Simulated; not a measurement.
# CsCaF3 (Pm-3m): convergence test of the plane-wave cutoff, by script

How high a cutoff does CsCaF3 (Pm-3m) need? The task is a convergence test of the plane-wave cutoff, for CsCaF3 (Pm-3m).

Program: an electronic-structure code through its Python package. Level of theory: DFT LDA, plane waves, PAW. These are calculated values, not measurements.

### Step 1. The structure

Symmetry: Pm-3m, No. 221, cubic system. Conventional cell: a = 4.521 Å, b = 4.521 Å, c = 4.521 Å, α = 90.00°, β = 90.00°, γ = 90.00°. Cs (site symmetry m-3m) has 12 F at 3.20 Å as nearest neighbours. Ca (site symmetry m-3m) has 6 F at 2.26 Å as nearest neighbours. Around F (site symmetry 4/mmm) lie 2 Ca at 2.26 Å and 4 Cs at 3.20 Å.

No structure file is read: the coordinates are typed or built in the script.

### Step 2. The script

cscaf3_ecut.py reads:

```python
"""Cutoff test for CsCaF3."""

import dft as az
import matplotlib.pyplot as plt

KMESH = (3, 3, 3)
OCCUPATIONS = "fermi_dirac"
WIDTH_EV = 0.2
MAX_SCF = 80


def main() -> None:
    cell = (
        az.Lattice.cubic(4.52053103)
        .space_group(221)
        .atom("Cs", (0.0, 0.0, 0.0))
        .atom("Ca", (0.5, 0.5, 0.5))
        .atom("F", (0.0, 0.5, 0.5))
    )

    calculation = (
        cell.calculation()
        .functional(az.Functional.LDA)
        .kpoints(mesh=KMESH, shift=0.5)
        .occupations(OCCUPATIONS, width=WIDTH_EV)
        .scf(max_iterations=MAX_SCF)
    )

    rows = []
    for value in [250, 350, 450, 550]:
        report = calculation.basis(value).run(threads=1).report
        rows.append((value, report["free_energy_ev"] / len(report["lattice"]["sites"]), report["n_iterations"], report["n_pw"]))

    print(" cutoff (eV)   F/atom (eV)    iterations   plane waves")
    for row in rows:
        print(f"{str(row[0]):>12s}  {row[1]:12.5f}  {row[2]:12d}  {row[3]:12d}")

    # the last row is the reference
    for row in rows[:-1]:
        shift = 1000 * (row[1] - rows[-1][1])
        print(f"{row[0]}: {shift:+.2f} meV/atom" + ("  (within 5 meV)" if abs(shift) < 5 else ""))
    plt.figure(figsize=(4.5, 3))
    plt.plot([str(row[0]) for row in rows], [1000 * (row[1] - rows[-1][1]) for row in rows], "o-")
    plt.xlabel("cutoff (eV)")
    plt.ylabel("F - F(last) (meV/atom)")
    plt.tight_layout()
    plt.savefig("ecut.png", dpi=100)


if __name__ == "__main__":
    main()
```

### Step 3. What the engine is handed

The engine receives this input (first run):

```yaml
crystal:
  lattice:
    bravais: cubic
    a: 4.52053103
  space_group: 221
  atoms:
    - { symbol: Cs, position: [0.0, 0.0, 0.0] }
    - { symbol: Ca, position: [0.5, 0.5, 0.5] }
    - { symbol: F, position: [0.0, 0.5, 0.5] }
basis:
  ecutwfc: 250.0
kpoints:
  mp_grid:
    grid: [3, 3, 3]
    shift: [0.5, 0.5, 0.5]
hamiltonian:
  xc: lda
scf:
  max_iter: 80
  occupations:
    method: fermi_dirac
    width: 0.2
```

### Step 4. Launch

Run with:

```bash
$ python cscaf3_ecut.py
```

The log of the run:

```text
DeckWarning: basis.ecutwfc = 250 eV is below the records' recommended 420 eV, and the density's cutoff is lower with it unless basis.ecutrho_ratio is high enough to keep the records' density cutoff: compare with a run at a higher cutoff
DeckWarning: basis.ecutwfc = 350 eV is below the records' recommended 420 eV, and the density's cutoff is lower with it unless basis.ecutrho_ratio is high enough to keep the records' density cutoff: compare with a run at a higher cutoff
 cutoff (eV)   F/atom (eV)    iterations   plane waves
         250   -1931.70422             7           799
         350   -1933.52646             6          1357
         450   -1933.61039             6          2007
         550   -1933.61130             6          2721
250: +1907.09 meV/atom
350: +84.84 meV/atom
450: +0.92 meV/atom  (within 5 meV)
```

(Warnings from the package without file and line.)

It took 4 s on 1 thread of Arm Neoverse V2, shared host; peak memory 0.42 GiB.

### Step 5. Inputs of later runs

The engine's inputs for the other runs:

Run 2, against run 1:

```diff
@@ -11 +11 @@
-  ecutwfc: 250.0
+  ecutwfc: 350.0
```

Run 3, against run 1:

```diff
@@ -11 +11 @@
-  ecutwfc: 250.0
+  ecutwfc: 450.0
```

Run 4, against run 1:

```diff
@@ -11 +11 @@
-  ecutwfc: 250.0
+  ecutwfc: 550.0
```

### Step 6. The runs side by side

The 4 runs, in the order started:

| run | cutoff (eV) | energy from run 4 (meV/atom) | SCF cycles | CPU time (s) |
| --- | --- | --- | --- | --- |
| 1 | 250 | 1907.09 | 7 | 0.39 |
| 2 | 350 | 84.84 | 6 | 0.4 |
| 3 | 450 | 0.92 | 6 | 0.55 |
| 4 | 550 | 0.00 | 6 | 0.69 |

### Step 7. Outcome

| quantity | value |
| --- | --- |
| runs compared | 4 |
| last run but one, from the last | +0.92 meV/atom |
| within 5 meV/atom of the last run from | 450 |

In words: Runs 1, 2: each has a cutoff under the recommended one, so what rests on them isn't a property of the system. From 450 eV on it stays within 5 meV an atom of the value at 550 eV; the first row (250 eV) is off by 1907.1 meV and the last but one by 0.92 meV. The energy falls steadily, as expected when plane waves are added. Reading the output:
- The structure comes from a database of computed cells and needn't be a stable or known phase.
- Shifts are counted from the last row, which is itself no proven limit.
